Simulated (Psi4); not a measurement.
# HSE06/def2-SVPD run of SiHCl3 (trichlorosilane)

Aim: the vertical singlet–triplet gap of SiHCl3 (trichlorosilane) at HSE06/def2-SVPD, from 2 runs. 

The results are computed with Psi4 1.11.

5 further runs of the same task are left out: 4 that didn't finish, 1 set aside as unsound or not needed. Runs told in other sessions of the task aren't counted.

**What was measured.**

NIST CCCBDB quotes, for the gas: dipole moment 0.86 D.

The runs below are set against these values where they give the same quantity.

### 1 Starting point

SiHCl3 has 5 atoms, charge 0, and is taken as a singlet. SMILES: `Cl[SiH](Cl)Cl`. The shape is that of a PBE0-D4/def2-TZVP optimisation.

Bond lengths: Cl1–Si2 2.030 Å, Si2–Cl3 2.030 Å, Si2–Cl4 2.030 Å, Si2–H5 1.469 Å. Angles: Cl1–Si2–Cl3 109.5°, Cl1–Si2–Cl4 109.5°, Cl3–Si2–Cl4 109.5°, Cl1–Si2–H5 109.5°, Cl3–Si2–H5 109.4°, Cl4–Si2–H5 109.4°.

### 2 Energy and forces at HSE06/def2-SVPD

job.py reads:

```python
import psi4

psi4.set_memory(2200000000)
psi4.set_num_threads(1)
psi4.core.set_output_file('output.dat', False)

molecule = psi4.geometry("""
0 1
Cl     1.690930    -0.571430     0.891880
Si    -0.081300    -0.012690     0.075440
Cl     0.017700     1.933700    -0.491290
Cl    -0.476020    -1.170520    -1.544190
H     -1.151310    -0.179060     1.068150
symmetry c1
no_reorient
no_com
""")

options = {'basis': 'def2-SVPD', 'reference': 'rks', 'puream': True, 'e_convergence': 1e-09, 'd_convergence': 1e-08, 'scf_type': 'pk', 'dft_radial_points': 99, 'dft_spherical_points': 590}
psi4.set_options(options)

e = psi4.gradient("hse06")
print('gradient / Eh bohr^-1')
print(e.np.round(6))
```

On the command line:

```
$ python job.py
```

output.dat:

```text
[...]
  Running in c1 symmetry.
[...]
  Nuclear repulsion =  338.990847764318517
[...]
  Multiplicity = 1
[...]
  Nalpha       = 33
  Nbeta        = 33
[...]
    Number of basis functions: 113
[...]
   @RKS iter   1: -1669.79228211974146    1.36415e-01   2.59906e-03 ADIIS/DIIS
[...]
   @RKS iter   9: -1669.83491824821795   -1.09139e-11   5.04194e-09 DIIS
[...]
    Orbital Energies [Eh]
    ---------------------
    Doubly Occupied:
       1A   -101.704443     2A   -101.704435     3A   -101.704430
       4A    -66.360396     5A     -9.547099     6A     -9.547097
       7A     -9.547090     8A     -7.284282     9A     -7.284276
      10A     -7.284272    11A     -7.278068    12A     -7.278065
      13A     -7.278040    14A     -7.278024    15A     -7.278014
      16A     -7.278010    17A     -5.432560    18A     -3.771282
      19A     -3.771281    20A     -3.767750    21A     -0.891901
      22A     -0.853711    23A     -0.853710    24A     -0.560830
      25A     -0.443376    26A     -0.443375    27A     -0.439173
      28A     -0.370880    29A     -0.370878    30A     -0.349094
      31A     -0.349092    32A     -0.342816    33A     -0.334373
[...]
  @RKS Final Energy: -1669.83491824821795
   => Energetics <=
    Nuclear Repulsion Energy =            338.9908477643185165
    One-Electron Energy =               -2982.1613157496244639
    Two-Electron Energy =                1054.0828066599590329
    DFT Exchange-Correlation Energy =     -80.7472569228709460
    Empirical Dispersion Energy =           0.0000000000000000
    VV10 Nonlocal Energy =                  0.0000000000000000
    Total Energy =                      -1669.8349182482179458
[...]
 Multipole Moments:
 ------------------------------------------------------------------------------------
     Multipole            Electronic (a.u.)      Nuclear  (a.u.)        Total (a.u.)
 ------------------------------------------------------------------------------------
 L = 1.  Multiply by 2.5417464519 to convert [e a0] to [Debye]
 Dipole X            :        -35.5246154           35.2714736           -0.2531418
 Dipole Y            :         -5.5253655            5.4859316           -0.0394338
 Dipole Z            :         32.9590644          -32.7241794            0.2348849
 Magnitude           :                                                    0.3475726
[...]
  -Total Gradient:
     Atom            X                  Y                   Z
    ------   -----------------  -----------------  -----------------
       1       -0.008871506303     0.002714659618    -0.003828511356
       2        0.006107683718     0.000957133590    -0.005666748589
       3       -0.000667587650    -0.009590762822     0.002953147688
       4        0.001746627766     0.005649206916     0.008107922842
       5        0.001693873835     0.000271705594    -0.001573837488
[...]
```

The script printed:

```text
gradient / Eh bohr^-1
[[-0.008872  0.002715 -0.003829]
 [ 0.006108  0.000957 -0.005667]
 [-0.000668 -0.009591  0.002953]
 [ 0.001747  0.005649  0.008108]
 [ 0.001694  0.000272 -0.001574]]
```

Run time: 26 s. Hardware: 1 thread of AMD EPYC 9R45 (Zen 5), shared host; peak memory 0.93 GiB.

### 3 The triplet: a single-point energy at UHSE06/def2-SVPD

calc.py reads:

```python
import psi4

psi4.set_memory(2200000000)
psi4.set_num_threads(1)
psi4.core.set_output_file('run.log', False)

mol = psi4.geometry("""
0 3
Cl     3.19539460    -1.07984620     1.68540894
Si    -0.15363473    -0.02398062     0.14256094
Cl     0.03344815     3.65416341    -0.92840355
Cl    -0.89954743    -2.21196222    -2.91809618
H     -2.17566058    -0.33837436     2.01851096
units bohr
symmetry c1
""")

psi4.set_options({
    'reference': 'uks',
    'puream': True,
    'e_convergence': 1e-09,
    'd_convergence': 1e-08,
    'scf_type': 'pk',
    'dft_radial_points': 99,
    'dft_spherical_points': 590,
    'maxiter': 100,
})

E, wfn = psi4.energy('hse06/def2-SVPD', return_wfn=True)
print(f'hse06/def2-SVPD energy: {E:.10f} Eh')
```

On the command line:

```
$ python calc.py
```

run.log:

```text
[...]
  Running in c1 symmetry.
[...]
  Nuclear repulsion =  338.990847856864434
[...]
  Multiplicity = 3
[...]
  Nalpha       = 34
  Nbeta        = 32
[...]
    Number of basis functions: 113
[...]
   @UKS iter   1: -1669.51461160480790    4.14086e-01   2.51975e-03 DIIS/ADIIS
[...]
   @UKS iter  18: -1669.56372907413834   -1.36424e-12   1.70717e-09 DIIS
[...]
   @S^2 Observed:                2.006856440E+00
[...]
    Orbital Energies [Eh]
    ---------------------
    Alpha Occupied:
       1A   -101.730265     2A   -101.730258     3A   -101.730202
       4A    -66.288157     5A     -9.572207     6A     -9.572204
       7A     -9.572146     8A     -7.310106     9A     -7.310091
      10A     -7.310023    11A     -7.306670    12A     -7.306665
      13A     -7.306614    14A     -7.300981    15A     -7.300973
      16A     -7.300921    17A     -5.376491    18A     -3.713557
      19A     -3.713554    20A     -3.707529    21A     -0.913640
      22A     -0.880766    23A     -0.880722    24A     -0.570873
      25A     -0.459814    26A     -0.459808    27A     -0.443440
      28A     -0.404681    29A     -0.404648    30A     -0.377446
      31A     -0.369492    32A     -0.369458    33A     -0.354065
      34A     -0.070360
[...]
  @UKS Final Energy: -1669.56372907413834
   => Energetics <=
    Nuclear Repulsion Energy =            338.9908478568644341
    One-Electron Energy =               -2981.5772067442039770
    Two-Electron Energy =                1053.7576653053117752
    DFT Exchange-Correlation Energy =     -80.7350354921105833
    Empirical Dispersion Energy =           0.0000000000000000
    VV10 Nonlocal Energy =                  0.0000000000000000
    Total Energy =                      -1669.5637290741383367
  UHF NO Occupations:
  HONO-2 :   32  A 1.9989379
  HONO-1 :   33  A 1.0000000
[...]
 Multipole Moments:
 ------------------------------------------------------------------------------------
     Multipole            Electronic (a.u.)      Nuclear  (a.u.)        Total (a.u.)
 ------------------------------------------------------------------------------------
 L = 1.  Multiply by 2.5417464519 to convert [e a0] to [Debye]
 Dipole X            :          1.5042804           -1.6800177           -0.1757373
 Dipole Y            :          0.2340342           -0.2613269           -0.0272928
 Dipole Z            :         -1.3956510            1.5586836            0.1630326
 Magnitude           :                                                    0.2412636
[...]
```

Standard output:

```text
hse06/def2-SVPD energy: -1669.5637290741 Eh
```

Wall time 39 s (1 thread of AMD EPYC 9R45 (Zen 5), shared host); peak memory 0.93 GiB.

### 4 Results

Level: HSE06/def2-SVPD.

```
                                        quantity           value
                           singlet: total energy  -1669.83492 Eh
                          singlet: dipole moment          0.88 D
                            singlet: HOMO energy        -9.10 eV
                            singlet: LUMO energy        -0.77 eV
                          singlet: HOMO–LUMO gap         8.32 eV
               singlet: largest force on an atom      0.517 eV/Å
                           triplet: total energy  -1669.56373 Eh
                          triplet: dipole moment          0.61 D
     triplet: HOMO energy (highest over α and β)        -1.91 eV
                                   triplet: ⟨S²⟩           2.007
vertical energy of the triplet above the singlet        7.379 eV
```

At this shape the triplet lies 7.38 eV (712 kJ/mol) above the singlet. The largest force (singlet) is 0.52 eV/Å: the shape isn't a stationary point for this species at this level. At HSE06/def2-SVPD: The measured dipole moment is 0.86 D (NIST CCCBDB); the computed value is 0.02 D (2.7 %) too high.
